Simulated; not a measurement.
# SiGe: a test of stability by relaxation, part 2 of 2

This session takes SiGe and sets out to disturb the structure and relax it again.

DFT r2SCAN, scalar-relativistic, plane waves, PAW.

## 5. Relaxation of the disturbed structure

File input.yaml:

```yaml
crystal:
  lattice:
    - [3.9043776432, 0.0, 0.0]
    - [-1.9521888216, 3.381290225, 0.0]
    - [0.0, 0.0, 12.9073593344]
  atoms:
    - { symbol: Si, position: [0.712721641, 0.2511588832, 0.4782405357] }
    - { symbol: Si, position: [0.6206116923, 0.4155077835, 0.8962256163] }
    - { symbol: Si, position: [0.2728016721, 0.7314193367, 0.186408913] }
    - { symbol: Si, position: [0.3938649946, 0.6019139966, 0.688057239] }
    - { symbol: Ge, position: [0.729170591, 0.3035663826, 0.2715104058] }
    - { symbol: Ge, position: [0.6041627423, 0.3631002841, 0.7290224422] }
    - { symbol: Ge, position: [0.2294642003, 0.6260234901, -0.0194785612] }
    - { symbol: Ge, position: [0.4372024664, 0.7073098432, 0.5200114092] }
basis:
  ecutwfc: 500
kpoints:
  mp_grid: { grid: [6, 6, 2] }
hamiltonian:
  xc: r2scan
scf:
  occupations: { method: gaussian, width: 0.05 }
output:
  forces: true
  stress: true
  eigenvalues: true
  write_density: true
  write_potential: true
  elf: true
  volumetric_format: npy
relax:
  adjacent_minimum: "off"
  f_tol: 0.01
  max_steps: 80
  cell: { stress_tol: 0.1 }
```

Started as:

```sh
> dft run input.yaml --threads 1 --pin off --max-ram 2560MiB --backend cpu --events-out ev --progress --plain --runs-dir out
```

The program printed:

```text
Warning: RAYON_NUM_THREADS=1 ignored (pool sized by the plan → 1); use --threads N
Engine: dft, x86_64-unknown-linux-gnu
Pseudopotentials: kind: paw
Pseudopotential: Si, paw, valence charge 4, recommended cutoff 500 eV (meta_gga), Si.paw
Pseudopotential: Ge, paw, valence charge 14, recommended cutoff 500 eV (meta_gga), Ge.paw
Functional definition: r2SCAN
  parameter k0 = 0.174
  parameter k1 = 0.065
  parameter a1 = 4.9479
  exchange = r2scan_x(k0 = k0, k1 = k1, a1 = a1)
  correlation = r2scan_c
Crystal: 8 atoms, lattice volume = 170.401 Å³
Basis set: ecut = 500 eV, 4325 PW (Γ), exchange–correlation on 120×120×384 points (64 copies of the dense FFT grid, shifted against one another)
Bands: 44, of which v1, the nominal top of the filled ones, is band 36 counted from 1 (35 counted from 0)
Symmetry: 1 space group operations
Space group: P1 (ITA 1), of the structure as read, at distance tolerance 5.5e-5 Å
k-points: 40 of 72 (time reversal used)
Non-local potential: Si, projectors of the file, l = 0: 2, l = 1: 2, l = 2: 2
Non-local potential: Ge, projectors of the file, l = 0: 2, l = 1: 2, l = 2: 3, l = 3: 1
PAW form: soft (Blöchl's): semilocal exchange-correlation on the pseudo side does not see the compensation charge
PAW frozen core: Si, regenerated for the run's functional (the file was generated under x = pbe(κ = 0.804, μ = 0.2195149727645171), c = pbe(β = 0.06672455060314922))
PAW frozen core: Ge, regenerated for the run's functional (the file was generated under x = pbe(κ = 0.804, μ = 0.2195149727645171), c = pbe(β = 0.06672455060314922))
PAW one-centre angular grid: Si, 302 points (default); XC on 160 Gauss nodes
PAW one-centre angular grid: Ge, 590 points (default); XC on 160 Gauss nodes
Initial density: superposition of atomic densities (neutral atoms: chi_scale 0, normalization atom), corrected by the library's trained network
Initial wavefunctions: pseudopotential atomic-orbital guess
Functional: x = r2scan, c = r2scan; τ floored in thin density (d = 2e-4 eV/Å³)
SCF iter   1: F=—  HF=-19754.270450 eV  |F-HF|=—  |Δ(HF+E_count)|=         —  Δρ=6.99e-3  dr2=1.10e-1  dr2_τ=8.53e-2  ethr=1.77e-3  ⟨swp⟩=7.4  Hψ=7519  notcnv=0  defer=5
preconditioner: auto → Kerker (q_TF=auto, 2.363 Å⁻¹)  [metal: Δε(μ)=0.054 eV  Ē_g=8.295 eV  σ=0.050 eV  W_gap=0.49  n_scr=38 (ndim 8)  ℏωp=16.1 eV  f_vac=0.004  D(μ)=2.03/eV (n_scr^D=6)]
SCF iter   2: F=—  HF=-19754.303265 eV  |F-HF|=—  |Δ(HF+E_count)|=   3.28e-2  Δρ=3.83e-3  dr2=3.80e-2  dr2_τ=1.68e-4  ethr=1.53e-4  ⟨swp⟩=2.0  Hψ=3731  notcnv=0  defer=109
SCF iter   3: F=—  HF=-19754.299017 eV  |F-HF|=—  |Δ(HF+E_count)|=   4.25e-3  Δρ=1.80e-3  dr2=8.85e-3  dr2_τ=6.05e-5  ethr=5.28e-5  ⟨swp⟩=2.2  Hψ=3072  notcnv=0  defer=109
SCF iter   4: F=—  HF=-19754.297793 eV  |F-HF|=—  |Δ(HF+E_count)|=   1.22e-3  Δρ=3.97e-4  dr2=5.61e-4  dr2_τ=3.67e-6  ethr=1.23e-5  ⟨swp⟩=2.0  Hψ=2297  notcnv=0  defer=109
SCF iter   5: F=—  HF=-19754.297933 eV  |F-HF|=—  |Δ(HF+E_count)|=   1.41e-4  Δρ=1.54e-4  dr2=1.52e-4  dr2_τ=1.05e-6  ethr=7.80e-7  ⟨swp⟩=2.0  Hψ=2929  notcnv=0  defer=109
SCF iter   6: F=—  HF=-19754.297929 eV  |F-HF|=—  |Δ(HF+E_count)|=   4.61e-6  Δρ=7.70e-5  dr2=3.15e-5  dr2_τ=2.36e-7  ethr=2.11e-7  ⟨swp⟩=2.0  Hψ=3087  notcnv=0  defer=109
SCF iter   7: F=—  HF=-19754.297853 eV  |F-HF|=—  |Δ(HF+E_count)|=   7.52e-5  Δρ=3.38e-5  dr2=8.08e-6  dr2_τ=4.00e-8  ethr=4.37e-8  ⟨swp⟩=2.1  Hψ=3060  notcnv=0  defer=109
SCF iter   8: F=—  HF=-19754.297853 eV  |F-HF|=—  |Δ(HF+E_count)|=   8.79e-8  Δρ=1.10e-5  dr2=1.63e-6  dr2_τ=3.41e-9  ethr=1.12e-8  ⟨swp⟩=2.2  Hψ=2843  notcnv=0  defer=109
SCF iter   9: F=—  HF=-19754.297853 eV  |F-HF|=—  |Δ(HF+E_count)|=   1.33e-8  Δρ=5.19e-6  dr2=3.44e-7  dr2_τ=1.14e-9  ethr=2.26e-9  ⟨swp⟩=2.6  Hψ=2950  notcnv=0  defer=109
SCF iter  10: F=-19754.297853 eV  HF=-19754.297853 eV  |F-HF|=1.27e-7  |Δ(HF+E_count)|=   5.65e-9  Δρ=3.95e-6  dr2=9.27e-8  dr2_τ=2.90e-10  ethr=1.39e-10  ⟨swp⟩=14.6  Hψ=13487  notcnv=0
SCF 1 converged in 10 iterations: F = -19754.297853 eV  dr2 = 9.27e-8
relax step   1: F+E_penalty+E_count = -19754.29785316 eV  Δ(F+E_penalty+E_count) = +0.000e0 eV  max|allowed force component| = 2.614e1 eV/Å  Δτ_max = 0.0000 Å  P = +22.064 GPa  Ω = 170.401 Å³  (10 SCF iters, dr2 threshold 1.00e-7 eV, accepted)
[... from here on, the SCF cycles and remarks between the steps are left out ...]
relax step   2: F+E_penalty+E_count = -19763.49914867 eV  Δ(F+E_penalty+E_count) = -9.201e0 eV  max|allowed force component| = 7.381e0 eV/Å  Δτ_max = 0.1926 Å  P = +5.381 GPa  Ω = 172.801 Å³  energy of the carried Pulay correction = -3.995e-4 eV  (11 SCF iters, dr2 threshold 8.00e-7 eV, accepted)
relax step   3: F+E_penalty+E_count = -19766.01851067 eV  Δ(F+E_penalty+E_count) = -2.519e0 eV  max|allowed force component| = 3.830e0 eV/Å  Δτ_max = 0.1949 Å  P = +2.399 GPa  Ω = 169.882 Å³  energy of the carried Pulay correction = +8.705e-5 eV  (11 SCF iters, dr2 threshold 8.00e-7 eV, accepted)
relax step   4: F+E_penalty+E_count = -19767.12927515 eV  Δ(F+E_penalty+E_count) = -1.111e0 eV  max|allowed force component| = 2.545e0 eV/Å  Δτ_max = 0.2000 Å  P = +1.550 GPa  Ω = 168.668 Å³  energy of the carried Pulay correction = +2.919e-4 eV  (8 SCF iters, dr2 threshold 8.00e-7 eV, accepted)
relax step   5: F+E_penalty+E_count = -19767.61113815 eV  Δ(F+E_penalty+E_count) = -4.819e-1 eV  max|allowed force component| = 6.007e-2 eV/Å  Δτ_max = 0.1927 Å  P = -0.074 GPa  Ω = 170.578 Å³  energy of the carried Pulay correction = -2.961e-5 eV  (8 SCF iters, dr2 threshold 8.00e-7 eV, accepted)
relax step   6: F+E_penalty+E_count = -19767.61386849 eV  Δ(F+E_penalty+E_count) = -2.730e-3 eV  max|allowed force component| = 2.758e-3 eV/Å  Δτ_max = 0.0206 Å  P = -0.014 GPa  Ω = 170.459 Å³  energy of the carried Pulay correction = -9.703e-6 eV  (6 SCF iters, dr2 threshold 5.91e-7 eV, accepted)
relax step   7: F+E_penalty+E_count = -19767.61387596 eV  Δ(F+E_penalty+E_count) = -7.471e-6 eV  max|allowed force component| = 2.740e-3 eV/Å  Δτ_max = 0.0000 Å  P = -0.011 GPa  Ω = 170.459 Å³  stress off target by 7.02e-2 GPa  SCF on the basis re-selected at this cell (its energy is not comparable with the rows above)  (4 SCF iters)
basis re-selected at this cell: Δ(F+E_penalty+E_count) = -7.471e-6 eV, ΔP = +0.003 GPa vs the last step (what re-selecting the basis moved, of the pressure what is left beyond the Pulay correction that the steps carried, after the strain that the cell walked since its last selection, with what the two solves' SCF thresholds leave and, on support functions, any second-order correction that the steps lacked; it is no measure of the basis error at this ecutwfc). This SCF's stress stands 7.02e-2 GPa from its target on what of the cell is left free (relax.cell.stress_tol is 1.00e-1 GPa) and its largest allowed force component is 2.74e-3 eV/Å (relax.f_tol is 1.00e-2 eV/Å): within both
SCF converged after 4 iterations
Free energy (F): -19767.613876 eV
Harris-Foulkes:  -19767.613876 eV  (|F-HF|=1.70e-9)
Internal energy: -19767.613876 eV  (E = F + TS)
E sigma→0 (E₀):  -19767.613876 eV
Fermi energy:    7.893145 eV
--- Per-component energies (eV) ---
  E_band       = -645.592456
  E_kinetic    = 606.313427
  E_local      = -10612.888794  (includes V_loc(G=0)·N_el)
  E_nonlocal   = 1781.339171
  E_hartree    = 4672.020416
  E_xc         = -482.780589
  E_vxc        = -471.098006  (∫ρ·V_xc dr)
  E_paw        = -10216.212551  (= ΣΔE_a)
  E_vpaw       = -1316.314503  (= ΣTr[D̂ρ^β])
  E_aug_tail   = 0.000073  (compensation charges beyond the density's cutoff)
  E_vtau       = 23.015420  (kinetic-family band-sum trace: ∫τ·v_τ [+ j·A + Jᵃ·Aᵃ] dr)
  E_ewald      = -5510.756233
  E_core_change = -4.648795  (= ΣΔE_core)
  E_smearing   = -0.000000  (= −TS)
  E_closure    = 0.000000  (closes the sum)
  Σ components = -19767.613876   (vs F -19767.613876, Δ=0.00e0)
--- Forces (eV/Å), atoms counted from 1 ---
  atom   1  Si    -0.00166006     0.00083049    -0.00197996
  atom   2  Si     0.00154654     0.00144327    -0.00205821
  atom   3  Si     0.00151831    -0.00050629    -0.00183682
  atom   4  Si    -0.00092265    -0.00051900    -0.00236138
  atom   5  Ge    -0.00020756    -0.00000252     0.00184999
  atom   6  Ge    -0.00084600    -0.00066802     0.00274005
  atom   7  Ge     0.00194603     0.00012292     0.00167374
  atom   8  Ge    -0.00137485    -0.00070065     0.00197090
  max |Σ_I F_I| component: 1.70e-6 eV/Å
--- Stress (GPa, compression-positive) ---
        0.019315      -0.065421       0.003037
       -0.065421      -0.017108      -0.014067
        0.003037      -0.014067      -0.034169
  P = ⅓ Tr σ = -0.0107 GPa (-0.107 kbar)
--- Band table (eV; the first three rows and the last of 40) ---
  k-point 0: bands = ["-17.5753", "-17.5752", "-17.5752", "-17.5751", "-17.5702", "-17.5702", "-17.5686", "-17.5686", "-17.5686", "-17.5685", "-17.5668", "-17.5668", "-17.5407", "-17.5407", "-17.5386", "-17.5386", "-17.5385", "-17.5385", "-17.5366", "-17.5366", "-5.6116", "-4.8138", "-4.8137", "-3.3547", "-0.1772", "2.8817", "2.8817", "5.8994", "5.9086", "6.5474", "6.5476", "6.5564", "6.5569", "7.2468", "7.5613", "7.5706", "8.3402", "9.1445", "9.1446", "9.5091", "9.7945", "9.7996", "10.5044", "10.8999"]
[... 3 lines left out ...]
--- Relaxed structure (6 steps of the walk, 6 accepted, 1 SCFs on fresh bases) ---
  F+E_penalty+E_count = -19767.61387596 eV   max|allowed force component| = 2.740e-3 eV/Å   (the final SCF, on the basis selected at the relaxed cell)
  cell:  # Å, volume = 170.4587 Å³
    - [3.90566126022584, 0.001919384599198577, -0.00012677264898931185]
    - [-1.951168394290371, 3.382395934719765, 0.0005176736415910991]
    - [-0.0004190937157753288, 0.0017341456227184136, 12.899625505679442]
  atoms:
    - { symbol: Si, position: [0.66717668498137, 0.3333264736226834, 0.43729300311722286] }
    - { symbol: Si, position: [0.6660968059039817, 0.33309142069810327, 0.937291404990772] }
    - { symbol: Si, position: [0.3330853216001402, 0.6667599727576644, 0.187292713423687] }
    - { symbol: Si, position: [0.3336507336930467, 0.6668824122308111, 0.6872928642649957] }
    - { symbol: Ge, position: [0.6665964536517681, 0.33333993255169486, 0.250208539853766] }
    - { symbol: Ge, position: [0.6670673452442658, 0.3334529488162451, 0.7502030480015819] }
    - { symbol: Ge, position: [0.33259792538380534, 0.6664491341478966, 0.00020866351995633004] }
    - { symbol: Ge, position: [0.3337287295416216, 0.6666977051749005, 0.5002077628280173] }
```

Run time: 9.9 min. Hardware: 1 thread of AMD EPYC (Zen 3), shared host; peak memory 0.86 GiB.

Relaxation path:

```
step  energy from step 1 (eV/cell)  largest force component (eV/Å)  pressure (GPa)  volume (Å³)
   1                        0.0000                         26.1429           22.06       170.40
   2                       -9.2013                          7.3805            5.38       172.80
   3                      -11.7207                          3.8302            2.40       169.88
   4                      -12.8314                          2.5452            1.55       168.67
   5                      -13.3133                          0.0601           -0.07       170.58
   6                      -13.3160                          0.0028           -0.01       170.46
   7                      -13.3160                          0.0027           -0.01       170.46
```

Step 1 is the start. Step 7 repeats the geometry before it on a plane-wave basis chosen anew for that cell, so its energy need not be comparable with the rows above.

|  | before | after | change |
| --- | --- | --- | --- |
| a (Å) | 3.904 | 3.906 | 0.0 % |
| b (Å) | 3.904 | 3.905 | 0.0 % |
| c (Å) | 12.907 | 12.900 | -0.1 % |
| α (°) | 90.00 | 89.98 | 0.0 % |
| γ (°) | 120.00 | 119.95 | 0.0 % |
| volume (Å³/atom) | 21.30 | 21.31 | 0.0 % |
| shortest distance (Å) | 1.609 | 2.396 | +48.9 % |
| space group (0.01 Å) | P1 | P6_3mc | changed |

Density in a lattice plane of the grid's cell (edges 3.91 and 12.90 Å, at 0.333 of the third edge), which holds Si and Ge.

Ten even steps from '0' (0.03 e/Å³) to '9' (33.86 e/Å³):
```
00000000
00000000
00000000
00000000
00000940
00000000
00000000
00000000
00000000
00000000
00000000
00000000
00000000
00000000
00000940
00000000
00000000
00000000
00000000
00000000
```
Columns run along the first of these edges and rows up along the second, over one cell in 8 and 20 even steps from the bottom left corner. Atoms in the plane (fractional): Si at (0.67, 0.44), Si at (0.67, 0.94), Ge at (0.67, 0.25), Ge at (0.67, 0.75).

ELF in the same plane.

Values, 12 rows by 6 columns:
```
0.59 0.31 0.59 0.50 0.35 0.50
0.21 0.03 0.22 0.69 0.74 0.69
0.66 0.45 0.64 0.26 0.09 0.26
0.59 0.45 0.59 0.50 0.35 0.49
0.21 0.38 0.22 0.05 0.03 0.05
0.65 0.40 0.64 0.74 0.42 0.73
0.59 0.31 0.59 0.49 0.30 0.48
0.21 0.03 0.22 0.69 0.75 0.68
0.66 0.45 0.64 0.26 0.09 0.26
0.59 0.45 0.59 0.51 0.34 0.50
0.21 0.38 0.22 0.06 0.03 0.06
0.65 0.40 0.65 0.74 0.44 0.74
```
Columns run along the first of these edges and rows up along the second, over one cell in 6 and 12 even steps from the bottom left corner. Atoms in the plane (fractional): Si at (0.67, 0.44), Si at (0.67, 0.94), Ge at (0.67, 0.25), Ge at (0.67, 0.75).

Both are smooth fields of the valence electrons: close to the nuclei they are not physical.

The highest ELF values outside the cores: 0.93 on the Si–Ge line, 1.0 Å from Si.

## 6. What came out

The summary covers parts 1 to 2. Changes of volume or cell count from the first structure of part 1.

```
                                 quantity                                        value
                  cost of the disturbance                              1664.5 meV/atom
end of the relaxation, from the reference                                -0.0 meV/atom
                        final space group  P6_3mc (tolerance 0.05 Å; reference P6_3mc)
                            volume change                                      +0.03 %
```

What this shows: The relaxation returns to the undisturbed structure, within 1.5 meV/atom: a sign of a true local minimum against this disturbance. Where forces pass 15 eV/Å atoms stand far too close, the PAW spheres overlap strongly and those numbers are rough.
